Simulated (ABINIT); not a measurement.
# TiPd (P1) in ABINIT: convergence with pawecutdg

Aim: find how far pawecutdg must go before the results for TiPd settle, at RPBE. This setting moves, with any that are tied to it; all else stays.

All numbers are computed with ABINIT 10.8.3 (patched build); they aren't measurements. Logs are shortened: lines on timing, memory, paths and dates and some standing lists are left out, and cuts for length are marked. The log counts tension as positive stress, the text compression.

## (1) The cell of the first run

The typed cell holds 2 atoms: a = 2.815 Å, b = 2.815 Å, c = 3.866 Å, α = 90.00°, β = 90.00°, γ = 90.00°.

The cell comes from a database or a generator and needn't be the stable form of this composition.

The cell isn't the ideal one: atoms moved at random, drawn with an rms of 0.05 Å.

## (2) With pawecutdg 22 Ha

File run.abi:

```
# Pseudopotentials
pp_dirpath "./"
pseudos "Pd.GGA_PBE-JTH.xml, Ti.GGA_PBE-JTH.xml"

# Structure
acell 3*1.0
rprim
     5.3190292061     0.0000000000     0.0000000000
     0.0000000000     5.3190292061     0.0000000000
     0.0000000000     0.0000000000     7.3052356760
ntypat 2
znucl 46 22
natom 2
typat 1 2
xred
     0.5113320000     0.4891660000     0.5000840000
    -0.0041190000    -0.0074900000     0.0197560000
chkprim 0
chksymtnons 0
tolsym 1.0e-6

# Plane-wave basis
ecut 22.0
pawecutdg 22.0
pawxcdev 0

# k points
kptopt 1
ngkpt 8 8 6
nshiftk 1
shiftk 0.0 0.0 0.0

# Exchange and correlation
ixc 15

# Bands and occupations
nband 19
occopt 3
tsmear 0.00367493

# SCF cycle
nstep 100
tolvrs 1.0e-9

# Output
iomode 3
prtwf 0
prtden 0
prteig 0
prtebands 0
enunit 1
```

Potentials or basis: JTH PAW PBE v2.0.

Started as:

```console
abinit run.abi > log 2>&1
```

run.abo:

```text
.Version 10.8.3 of ABINIT
 Symmetries : space group P1 (#  1); Bravais aP (primitive triclinic)
================================================================================
 Values of the parameters that define the memory need of the present run
     intxc =       0    ionmov =       0      iscf =      17    lmnmax =      18
     lnmax =       6     mgfft =      32  mpssoang =       3    mqgrid =    3001
     natom =       2  nloc_mem =       2    nspden =       1   nspinor =       1
    nsppol =       1      nsym =       1    n1xccc =       1    ntypat =       2
    occopt =       3   xclevel =       2
       mpw =        1035          nfft =       18432          nkpt =         196
 PAW method is used; the additional fine FFT grid is defined by:
   mgfftf=        32    nfftf =     18432
================================================================================
================================================================================

--------------------------------------------------------------------------------
------------- Echo of variables that govern the present computation ------------
--------------------------------------------------------------------------------
 -outvars: echo values of preprocessed input variables --------
            acell      1.0000000000E+00  1.0000000000E+00  1.0000000000E+00 Bohr
              amu      1.06420000E+02  4.78800000E+01
          chkprim           0
      chksymtnons           0
             ecut      2.20000000E+01 Hartree
           enunit           1
                       outvar_i_n : Printing only first  50 k-points.
              ixc          15
                       outvar_i_n : Printing only first  50 k-points.
         kptrlatt        8    0    0      0    8    0      0    0    6
          kptrlen      4.25522336E+01
            natom           2
            nband          19
            ngfft          24      24      32
          ngfftdg          24      24      32
             nkpt         196
            nstep         100
             nsym           1
           ntypat           2
                       prtocc : prtvol=0, do not print more k-points.
           occopt           3
        pawecutdg      2.20000000E+01 Hartree
         pawxcdev           0
           prtden           0
        prtebands           0
           prteig           0
            prtwf           0
            rprim      5.3190292061E+00  0.0000000000E+00  0.0000000000E+00
                       0.0000000000E+00  5.3190292061E+00  0.0000000000E+00
                       0.0000000000E+00  0.0000000000E+00  7.3052356760E+00
          spgroup           1
           tolsym      1.00000000E-06
           tolvrs      1.00000000E-09
           tsmear      3.67493000E-03 Hartree
            typat      1  2
           useylm           1
                       outvars : Printing only first  50 k-points.
           xangst      1.4392508019E+00  1.3768599613E+00  1.9332068429E+00
                      -1.1593786528E-02 -2.1082170695E-02  7.6372038274E-02
            xcart      2.7197898420E+00  2.6018882406E+00  3.6532314778E+00
                      -2.1909081300E-02 -3.9839528754E-02  1.4432223602E-01
             xred      5.1133200000E-01  4.8916600000E-01  5.0008400000E-01
                      -4.1190000000E-03 -7.4900000000E-03  1.9756000000E-02
            znucl       46.00000   22.00000

================================================================================

 chkinp: Checking input parameters for consistency.

[... 140 lines left out ...]
    1       0.015930095288     -0.003672948754     -0.072172055665
    2      -0.016019059158      0.002987059065      0.072135835986

 cartesian coordinates (angstrom) at end:
    1      1.43925080186262     1.37685996132441     1.93320684289204
    2     -0.01159378652788    -0.02108217069526     0.07637203827392

 cartesian forces (hartree/bohr) at end:
    1     -0.00300328811970     0.00062605482695     0.00987701821346
    2      0.00300328811970    -0.00062605482695    -0.00987701821346
 frms,max,avg= 5.9712414E-03 9.8770182E-03   8.363E-06  6.448E-05  2.479E-06 h/b

 cartesian forces (eV/Angstrom) at end:
    1     -0.15443528444701     0.03219303357730     0.50789669738182
    2      0.15443528444701    -0.03219303357730    -0.50789669738182
 frms,max,avg= 3.0705358E-01 5.0789670E-01   4.300E-04  3.315E-03  1.275E-04 e/A
 length scales=  1.000000000000  1.000000000000  1.000000000000 bohr
              =  0.529177210544  0.529177210544  0.529177210544 angstroms
 Fermi (or HOMO) energy (eV) =  10.76500   Average Vxc (eV)= -11.91489
 Eigenvalues (   eV  ) for nkpt= 196  k points:
 kpt#   1, nband= 19, wtk=  0.00260, kpt=  0.0000  0.0000  0.0000 (reduced coord)
 -74.42890  -46.40297  -40.20499  -40.02917  -40.02828  -22.65080  -22.30318  -22.30268
   3.44542    5.37161    5.54905    7.80349    7.80950    8.85497   10.27989   11.36105
  13.46171   13.48530   13.95895
 prteigrs : prtvol=0 or 1, do not print more k-points.

--- !EnergyTerms
iteration_state     : {dtset: 1, }
comment             : Components of total free energy in Hartree
kinetic             :  2.07260605253057E+01
hartree             :  2.74763972926621E+01
xc                  : -7.56180309764480E+00
Ewald energy        : -1.41173468883138E+02
psp_core            :  1.03103898796085E+01
local_psp           : -8.74677105319129E+01
PAW spherical_terms : -9.66508774269066E+00
internal            : -1.87355222557810E+02
'-kT*entropy'       : -3.13377847118375E-03
total_energy        : -1.87358356336282E+02
total_energy_eV     : -5.09828060067870E+03
...

--- !EnergyTermsDC
iteration_state     : {dtset: 1, }
comment             : '"Double-counting" decomposition of free energy'
band_energy         : -1.88245715323276E+01
Ewald energy        : -1.41173468883138E+02
psp_core            :  1.03103898796085E+01
xc_dc               : -2.64507793923819E+01
PAW spherical_terms : -1.12168045561475E+01
internal            : -1.87355234484387E+02
'-kT*entropy'       : -3.13377847118375E-03
total_energy_dc     : -1.87358368262858E+02
total_energy_dc_eV  : -5.09828092521738E+03
...

--- !EnergyTermsWithPAWCore
iteration_state     : {dtset: 1, }
comment             : 'Components of total free energy, including PAW core contributions'
Total energy        : -5.90031819223886E+03
Total energy DC     : -5.90031820416544E+03
Total energy (eV)   : -1.60555837303200E+05
Total energy DC (eV): -1.60555837627739E+05
...

 Cartesian components of stress tensor (hartree/bohr^3)
  sigma(1 1)= -2.87680070E-04  sigma(3 2)= -2.09191908E-06
  sigma(2 2)= -2.89898888E-04  sigma(3 1)=  9.28416444E-06
  sigma(3 3)= -2.42801570E-04  sigma(2 1)=  1.39849769E-06

-Cartesian components of stress tensor (GPa)         [Pressure=  8.0455E+00 GPa]
- sigma(1 1)= -8.46383987E+00  sigma(3 2)= -6.15463841E-02
- sigma(2 2)= -8.52911974E+00  sigma(3 1)=  2.73149548E-01
- sigma(3 3)= -7.14346880E+00  sigma(2 1)=  4.11452226E-02

== END DATASET(S) ==============================================================
================================================================================

 -outvars: echo values of variables after computation  --------
            acell      1.0000000000E+00  1.0000000000E+00  1.0000000000E+00 Bohr
           etotal     -1.8735836826E+02
            fcart     -3.0032881197E-03  6.2605482695E-04  9.8770182135E-03
                       3.0032881197E-03 -6.2605482695E-04 -9.8770182135E-03
            rprim      5.3190292061E+00  0.0000000000E+00  0.0000000000E+00
                       0.0000000000E+00  5.3190292061E+00  0.0000000000E+00
                       0.0000000000E+00  0.0000000000E+00  7.3052356760E+00
           strten     -2.8768007003E-04 -2.8989888768E-04 -2.4280156952E-04
                      -2.0919190756E-06  9.2841644353E-06  1.3984976921E-06
           xangst      1.4392508019E+00  1.3768599613E+00  1.9332068429E+00
                      -1.1593786528E-02 -2.1082170695E-02  7.6372038274E-02
             xred      5.1133200000E-01  4.8916600000E-01  5.0008400000E-01
                      -4.1190000000E-03 -7.4900000000E-03  1.9756000000E-02
 Calculation completed.
```

Run time: 3.3 min. Hardware: 1 thread of Arm Neoverse V2, shared host; peak memory 0.2 GiB.

What came out:

```yaml
Free_energy: -5098.2809 eV
Pressure: 8.0 GPa
Largest_force: 0.532 eV/Å
Band_gap_on_the_k_mesh: none (metal or under the smearing width)
Valence_electrons_inside_the_program's_atomic_spheres: Pd 17.02; Ti 10.17
```

## (3) With pawecutdg 26.4

Edit run.abi of step 2 so:

```diff
@@ -23,3 +23,3 @@
 ecut 22.0
-pawecutdg 22.0
+pawecutdg 26.4
 pawxcdev 0
```

Potentials or basis: JTH PAW PBE v2.0.

Started as:

```console
abinit run.abi > log 2>&1
```

Wall time 3.5 min (1 thread of Arm Neoverse V2, shared host); peak memory 0.2 GiB.

It converged, with:

| Quantity | Value |
| --- | --- |
| Free energy | -5098.2834 eV |
| Pressure | 8.2 GPa |
| Largest force | 0.527 eV/Å |
| Band gap on the k mesh | none (metal or under the smearing width) |
| Valence electrons inside the program's atomic spheres | Pd 17.03; Ti 10.17 |

## (4) With pawecutdg 33

Edit run.abi of step 3 so:

```diff
@@ -23,3 +23,3 @@
 ecut 22.0
-pawecutdg 26.4
+pawecutdg 33.0
 pawxcdev 0
```

Started as:

```console
abinit run.abi > log 2>&1
```

Run time: 3.4 min. Hardware: 1 thread of Arm Neoverse V2, shared host; peak memory 0.21 GiB.

Results (log left out):

| Quantity | Value |
| --- | --- |
| Free energy | -5098.2815 eV |
| Pressure | 8.1 GPa |
| Largest force | 0.532 eV/Å |
| Band gap on the k mesh | none (metal or under the smearing width) |
| Valence electrons inside the program's atomic spheres | Pd 17.04; Ti 10.17 |

## (5) With pawecutdg 39.6

Edit run.abi of step 4 so:

```diff
@@ -23,3 +23,3 @@
 ecut 22.0
-pawecutdg 33.0
+pawecutdg 39.6
 pawxcdev 0
```

Started as:

```console
abinit run.abi > log 2>&1
```

Wall time 3.4 min (1 thread of Arm Neoverse V2, shared host); peak memory 0.21 GiB.

It converged, with:

| Property | Result |
| --- | --- |
| Free energy | -5098.2834 eV |
| Pressure | 8.2 GPa |
| Largest force | 0.529 eV/Å |
| Band gap on the k mesh | none (metal or under the smearing width) |
| Valence electrons inside the program's atomic spheres | Pd 17.03; Ti 10.17 |

## (6) With pawecutdg 48.4

Edit run.abi of step 5 so:

```diff
@@ -23,3 +23,3 @@
 ecut 22.0
-pawecutdg 39.6
+pawecutdg 48.4
 pawxcdev 0
```

Potentials or basis: JTH PAW PBE v2.0.

Started as:

```console
abinit run.abi > log 2>&1
```

Wall time 3.5 min (1 thread of Arm Neoverse V2, shared host); peak memory 0.22 GiB.

Results (log left out):

- Free energy: -5098.2829 eV
- Pressure: 8.1 GPa
- Largest force: 0.531 eV/Å
- Band gap on the k mesh: none (metal or under the smearing width)
- Valence electrons inside the program's atomic spheres: Pd 17.04; Ti 10.17

## (7) With pawecutdg 59.4

Edit run.abi of step 6 so:

```diff
@@ -23,3 +23,3 @@
 ecut 22.0
-pawecutdg 48.4
+pawecutdg 59.4
 pawxcdev 0
```

Started as:

```console
abinit run.abi > log 2>&1
```

Wall time 3.6 min (1 thread of Arm Neoverse V2, shared host); peak memory 0.23 GiB.

The run converged. Its results:

| Quantity | Value |
| --- | --- |
| Free energy | -5098.2836 eV |
| Pressure | 8.1 GPa |
| Largest force | 0.530 eV/Å |
| Band gap on the k mesh | none (metal or under the smearing width) |
| Valence electrons inside the program's atomic spheres | Pd 17.04; Ti 10.17 |

## (8) With pawecutdg 72.6

Edit run.abi of step 7 so:

```diff
@@ -23,3 +23,3 @@
 ecut 22.0
-pawecutdg 59.4
+pawecutdg 72.6
 pawxcdev 0
```

Started as:

```console
abinit run.abi > log 2>&1
```

Wall time 3.8 min (1 thread of Arm Neoverse V2, shared host); peak memory 0.25 GiB.

The run converged. Its results:

| Quantity | Value |
| --- | --- |
| Free energy | -5098.2835 eV |
| Pressure | 8.1 GPa |
| Largest force | 0.531 eV/Å |
| Band gap on the k mesh | none (metal or under the smearing width) |
| Valence electrons inside the program's atomic spheres | Pd 17.03; Ti 10.17 |

## (9) The series at a glance

| pawecutdg | energy less the tightest run, at zero smearing (meV/atom) | pressure (GPa) | largest force (eV/Å) | SCF cycles | CPU time (s) | peak memory (GiB) |
| --- | --- | --- | --- | --- | --- | --- |
| 22 Ha | 1.29 | 8.05 | 0.532 | 28 | 200 | 0.2 |
| 26.4 | 0.06 | 8.22 | 0.527 | 30 | 210 | 0.2 |
| 33 | 1.01 | 8.11 | 0.532 | 29 | 200 | 0.21 |
| 39.6 | 0.07 | 8.15 | 0.529 | 29 | 200 | 0.21 |
| 48.4 | 0.29 | 8.11 | 0.531 | 30 | 210 | 0.22 |
| 59.4 | -0.06 | 8.12 | 0.530 | 31 | 220 | 0.23 |
| 72.6 | 0.00 | 8.11 | 0.531 | 31 | 230 | 0.25 |

Against the tightest run, the energy stays within 1 meV/atom from 39.6 on; the pressure stays within 0.1 GPa from 33 on; the largest force stays within 0.005 eV/Å from 22 Ha on. The tightest run that finished is the yardstick and may itself not be fully converged.

Caveats: the PAW data sets were made with another functional, which shifts forces and pressure a little.
